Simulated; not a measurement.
# TePb2Se (R-3m): check of PAW against all-electron LAPW, by script

Wanted for TePb2Se (R-3m): a check of PAW against all-electron LAPW.

Computed with an electronic-structure code, driven from Python. The levels of theory stand in the script.

**1. The system**

The structure is trigonal, space group R-3m (No. 166). Conventional cell: a = 4.494 Å, b = 4.494 Å, c = 22.005 Å, α = 90.00°, β = 90.00°, γ = 120.00°. Around Te (site symmetry -3m) lie 6 Pb at 3.25 Å. Pb (site symmetry 3m) is surrounded by 3 Se at 3.11 Å and 3 Te at 3.25 Å. Se (site symmetry -3m) has 6 Pb at 3.11 Å in its first shell of neighbours.

tepb2se.extxyz, read by the script:

```xyz
4
Lattice="2.24709909 1.29736326 7.33499646 -2.24709909 1.29736326 7.33499646 0.0 -2.59472653 7.33499646" Properties=species:S:1:pos:R:3 pbc="T T T"
Te    0.00000000    0.00000000   11.00249468
Pb    0.00000000   -0.00000000   16.38705771
Pb   -0.00000000   -0.00000000    5.61793166
Se    0.00000000    0.00000000    0.00000000
```

**2. Script**

Input file paw_lapw_tepb2se.py:

```python
# -*- coding: utf-8 -*-
"""PAW against all-electron LAPW for TePb2Se."""

from dataclasses import dataclass

import dft as az
import numpy as np


@dataclass
class Settings:
    xc: str = "PBEsol"
    smearing: str = "fixed"


opts = Settings()


def count_gap(report):
    # lowest empty less highest filled band, counting bands; zero where they overlap
    return max(report.get("gap_by_band_count_ev") or 0.0, 0.0)

crystal = az.Crystal.from_extxyz("tepb2se.extxyz")

job = (
    crystal.calculation()
    .functional(opts.xc)
    .kpoints(6, center="gamma")  # the mesh must be finer for metals
    .occupations(opts.smearing)  # no smearing
    .stress()
    .forces()  # minus the gradient of the free energy
    .band_table()  # levels at the mesh points
)
variants = {
    "PAW": job.pseudopotentials("paw"),
    "LAPW": job.pseudopotentials("all_electron", lapw=True),
}
# totals differ by the cores that each treatment holds, so compare what does not depend on them
rows = []
for label, variant in variants.items():
    rep = variant.run(threads=1, pin="off").report
    levels = np.array(rep["eigenvalues_ev"][0]) - rep["fermi_energy_ev"]
    print(label, "levels at the first k-point near E_F:", np.round(levels[np.abs(levels) < 5], 3))
    rows.append((label, rep["n_electrons"], np.trace(rep["stress_gpa"]) / 3, float(np.abs(rep["forces_ev_ang"]).max()), count_gap(rep)))
lines = [",".join(["treatment", "electrons in bands", "P GPa", "max force component eV/A", "gap by band count eV"])] + [",".join(f"{v:.4f}" if isinstance(v, float) else str(v) for v in row) for row in rows]
print("\n".join(lines))
with open("paw_lapw.csv", "w") as handle:
    handle.write("\n".join(lines) + "\n")
```

**3. What the engine is handed**

The package turns the script's settings into the engine's input (first run):

```yaml
crystal:
  lattice:
    - [2.24709909, 1.29736326, 7.33499646]
    - [-2.24709909, 1.29736326, 7.33499646]
    - [0.0, -2.59472653, 7.33499646]
  atoms:
    - { symbol: Te, position: [0.500000000187886, 0.500000000187886, 0.4999999982609007] }
    - { symbol: Pb, position: [0.744697370585677, 0.744697370585677, 0.7446973677156352] }
    - { symbol: Pb, position: [0.2553026302445375, 0.2553026302445375, 0.25530262926060865] }
    - { symbol: Se, position: [0.0, 0.0, 0.0] }
kpoints:
  mp_grid:
    grid: [6, 6, 6]
    shift: [0.0, 0.0, 0.0]
hamiltonian:
  xc: pbesol
  pseudopotentials:
    kind: paw
scf:
  occupations:
    method: fixed
output:
  forces: true
  stress: true
  eigenvalues: true
```

**4. Running it**

Started as:

```
$ python paw_lapw_tepb2se.py
```

Output:

```text
DeckWarning: basis.ecutwfc = 420 eV, auto-derived from the records' recommended cutoffs: set by Te (normal level)
PAW levels at the first k-point near E_F: [-1.648 -1.648 -1.436 -0.785 -0.785  0.     0.576  1.525  1.525  4.332
  4.332]
LAPW levels at the first k-point near E_F: [-1.65  -1.65  -1.438 -0.787 -0.787  0.     0.574  1.523  1.523  4.33
  4.33   4.35 ]
treatment,electrons in bands,P GPa,max force component eV/A,gap by band count eV
PAW,60.0000,-1.8056,0.0202,0.5178
LAPW,120.0000,-1.7986,0.0210,0.5158
```

(Warnings from the package without file and line.)

It took 58 s on 1 thread of Arm Neoverse V2, shared host; peak memory 0.83 GiB.

**5. What changed from run to run**

The engine's inputs for the other runs:

Run 2, against run 1:

```diff
@@ -18 +18,2 @@
-    kind: paw
+    kind: all_electron
+    lapw: {}
```

**6. Run by run**

One row for each of the 2 runs:

| run | potentials | energy (eV/atom) | pressure (GPa) | gap on the mesh (eV) | SCF cycles | CPU time (s) |
| --- | --- | --- | --- | --- | --- | --- |
| 1 | paw | -8959.3383 | -1.81 | 0.52 | 7 | 7.5 |
| 2 | all_electron | -346679.7067 | -1.80 | 0.52 | 9 | 50 |

Totals hang on method, basis and potentials, so only like runs compare.

**7. What came out**

| quantity | value |
| --- | --- |
| runs compared | 2 |
| difference in pressure | 0.01 GPa |
| difference in gap | 0.002 eV |

**Reading.** PAW gives -1.806 GPa and LAPW -1.799 GPa, 0.007 GPa apart. They took 7.5 and 49.9 s of processor time. What to keep in mind:
- Spin-orbit coupling, left out here, can change this gap by several tenths of an eV, and inverted bands can meet off the mesh.
- The computed bands are complete only to about 2.8 eV above the Fermi level.
- With fixed filling the reported Fermi level is the top filled level among the k-points of the SCF.
- This cell is a computed structure, which may not be the phase found in nature.
- Gaps and levels are Kohn-Sham values on a finite set of k-points, without spin-orbit coupling.
- Pressure is positive in compression; the treatments may keep other shells as core, so totals and counts of electrons can differ.
